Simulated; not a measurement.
**AlGaH (doublet): inputs that go wrong at distance Al1–H3 = 1.426 Å**

3 inputs are run for AlGaH (doublet) as typed; the log has to tell whether the result can be used and what must change.

Method: the settings change from run to run; program: unnamed code, Gaussian basis.

21 further runs of the same task are left out: 2 for a known fault of the program, 15 that didn't finish, 4 set aside as unsound or not needed.

## Step 1: What is computed

The geometry derives from a PBE0/def2-TZVP stationary point (not a proven minimum). One bond is set to the value named and the two fragments are kept rigid. No spin-orbit coupling is included. The filled d shell of Ga may be among the frozen orbitals whatever the setting's name suggests; the logs give the count.

3 atoms, charge 0, spin multiplicity 2.

Atoms are counted from 1 here; the program's logs count them from 0.

Bond lengths: Al1–Ga2 2.670 Å, Al1–H3 1.426 Å. Angles: Ga2–Al1–H3 180.0°.

As a file:

```xyz
3
AlGaH
Al    0.0000    0.0000    0.4148
Ga    0.0000    0.0000   -2.2557
H     0.0000    0.0000    1.8408
```

## Step 2: Input 1

Contents of in.yaml:

```yaml
crystal:
  periodic: [false, false, false]
  atoms:
    - {symbol: Al, position_ang: [0.000000, 0.000000, 0.414833]}
    - {symbol: Ga, position_ang: [0.000000, 0.000000, -2.255667]}
    - {symbol: H, position_ang: [0.000000, 0.000000, 1.840833]}
basis:
  gaussian: {orbitals: 6-31G}
magnetization: {spin_polarized: false, initial_magnetization: 1}
correlation: {active_space: {ras: {orbitals: [8, 1, 21], electrons: 18, max_holes: 2, max_particles: 2}, fixed_orbitals: true}}
output: {forces: true}
```

The run is started by

```sh
$ dft run in.yaml --threads 1 --pin off --events-out ev --progress --plain --max-ram 2393MiB
```

The program printed:

```text
Functional definition: HF
  name "HF"
  cite "Fock, Z. Phys. 61, 126 (1930) doi:10.1007/BF01340294"
  parent pbe
  exchange = exact_x
  correlation = 0
420 factors; integrals over basis functions are off by at most 2.0e-4 eV
mean field evaluation 1: about -58921.0832 eV, gradient 6.1e0 eV
mean field evaluation 2: about -58921.0964 eV, gradient 6.2e0 eV
mean field evaluation 4: about -58921.4656 eV, gradient 1.1e0 eV
mean field evaluation 8: about -58921.4876 eV, gradient 1.6e-1 eV
mean field evaluation 16: about -58921.2935 eV, gradient 3.0e0 eV
mean field evaluation 32: about -58921.4697 eV, gradient 5.0e-1 eV
mean field -58921.48901052 eV, -2165.3247827171 hartree, gradient 2.0e-6 eV, S^2 0.750000; 4 other end points of the search recorded, 0 dependent functions left out
reference -58921.48901052 eV, -2165.3247827171 hartree; 23, 22 occupied and 21, 22 virtual orbitals, 420 factors
Error: 18 electrons in 30 orbitals form no window around the highest filled level of the reference
```

Run time: 0.6 s. Hardware: 1 thread of Arm Neoverse V2, shared host.

Diagnosis: The run stopped with an error. The electron count of the restricted space is wrong. Fix: count the correlated electrons again.

## Step 3: Input 2

Contents of in.yaml:

```yaml
crystal:
  periodic: [false, false, false]
  atoms:
    - {symbol: Al, position_ang: [0.000000, 0.000000, 0.414833]}
    - {symbol: Ga, position_ang: [0.000000, 0.000000, -2.255667]}
    - {symbol: H, position_ang: [0.000000, 0.000000, 1.840833]}
basis:
  gaussian: {orbitals: 6-31G}
magnetization: {spin_polarized: false, initial_magnetization: 1}
correlation: {active_space: {ras: {orbitals: [3, 1, 21], electrons: 8, max_holes: 2, max_particles: 2}, fixed_orbitals: true}}
```

Launched as before.

The program printed:

```text
Functional definition: HF
  name "HF"
  cite "Fock, Z. Phys. 61, 126 (1930) doi:10.1007/BF01340294"
  parent pbe
  exchange = exact_x
  correlation = 0
420 factors; integrals over basis functions are off by at most 2.0e-4 eV
mean field evaluation 1: about -58921.0832 eV, gradient 6.1e0 eV
mean field evaluation 2: about -58921.0964 eV, gradient 6.2e0 eV
mean field evaluation 4: about -58921.4656 eV, gradient 1.1e0 eV
mean field evaluation 8: about -58921.4876 eV, gradient 1.6e-1 eV
mean field evaluation 16: about -58921.2935 eV, gradient 3.0e0 eV
mean field evaluation 32: about -58921.4697 eV, gradient 5.0e-1 eV
mean field -58921.48901052 eV, -2165.3247827171 hartree, gradient 2.0e-6 eV, S^2 0.750000; 4 other end points of the search recorded, 0 dependent functions left out
reference -58921.48901052 eV, -2165.3247827171 hartree; 23, 22 occupied and 21, 22 virtual orbitals, 420 factors
Error: 8 electrons in 25 orbitals form no window around the highest filled level of the reference
```

Wall time 0.57 s (1 thread of Arm Neoverse V2, shared host).

Diagnosis: The run stopped with an error. The electron count of the restricted space is wrong. Fix: count the correlated electrons again.

## Step 4: Input 3

Contents of in.yaml:

```yaml
crystal:
  periodic: [false, false, false]
  atoms:
    - {symbol: Al, position_ang: [0.000000, 0.000000, 0.414833]}
    - {symbol: Ga, position_ang: [0.000000, 0.000000, -2.255667]}
    - {symbol: H, position_ang: [0.000000, 0.000000, 1.840833]}
basis:
  gaussian: {orbitals: "6-31G*"}
magnetization: {spin_polarized: false, initial_magnetization: 1}
correlation: {active_space: {ras: {orbitals: [3, 1, 33], electrons: 8, max_holes: 2, max_particles: 2}, fixed_orbitals: true}}
scf: {lower_state_search: full}
```

Same command.

The program printed:

```text
Functional definition: HF
  name "HF"
  cite "Fock, Z. Phys. 61, 126 (1930) doi:10.1007/BF01340294"
  parent pbe
  exchange = exact_x
  correlation = 0
508 factors; integrals over basis functions are off by at most 8.9e-4 eV
mean field evaluation 1: about -58922.6804 eV, gradient 6.8e0 eV
mean field evaluation 2: about -58922.6951 eV, gradient 6.9e0 eV
mean field evaluation 4: about -58923.1315 eV, gradient 1.2e0 eV
mean field evaluation 8: about -58923.1440 eV, gradient 2.9e-1 eV
mean field evaluation 16: about -58922.9713 eV, gradient 2.9e0 eV
mean field evaluation 32: about -58923.1501 eV, gradient 5.8e-2 eV
mean field evaluation 64: about -58923.1503 eV, gradient 1.3e-2 eV
mean field evaluation 96: about -58923.1503 eV, gradient 2.0e-3 eV
mean field evaluation 128: about -58923.1490 eV, gradient 1.6e-1 eV
mean field -58923.15031654 eV, -2165.3858345870 hartree, gradient 4.6e-6 eV, S^2 0.750000; 12 other end points of the search recorded, 0 dependent functions left out
reference -58923.15031654 eV, -2165.3858345870 hartree; 23, 22 occupied and 33, 34 virtual orbitals, 508 factors
Error: 8 electrons in 37 orbitals form no window around the highest filled level of the reference
```

Run time: 1.7 s. Hardware: 1 thread of Arm Neoverse V2, shared host.

Diagnosis: The run stopped with an error. The electron count of the restricted space is wrong. To mend it, count the correlated electrons again.

## Step 5: How the runs ended

| input | level | ended | cause | time |
| --- | --- | --- | --- | --- |
| 1 | CISD/6-31G | stopped by an error | the electron count of the restricted space is wrong | 0.6 s |
| 2 | CISD/6-31G | stopped by an error | the electron count of the restricted space is wrong | 0.57 s |
| 3 | CISD/6-31G* | stopped by an error | the electron count of the restricted space is wrong | 1.7 s |

3 stopped by an error.
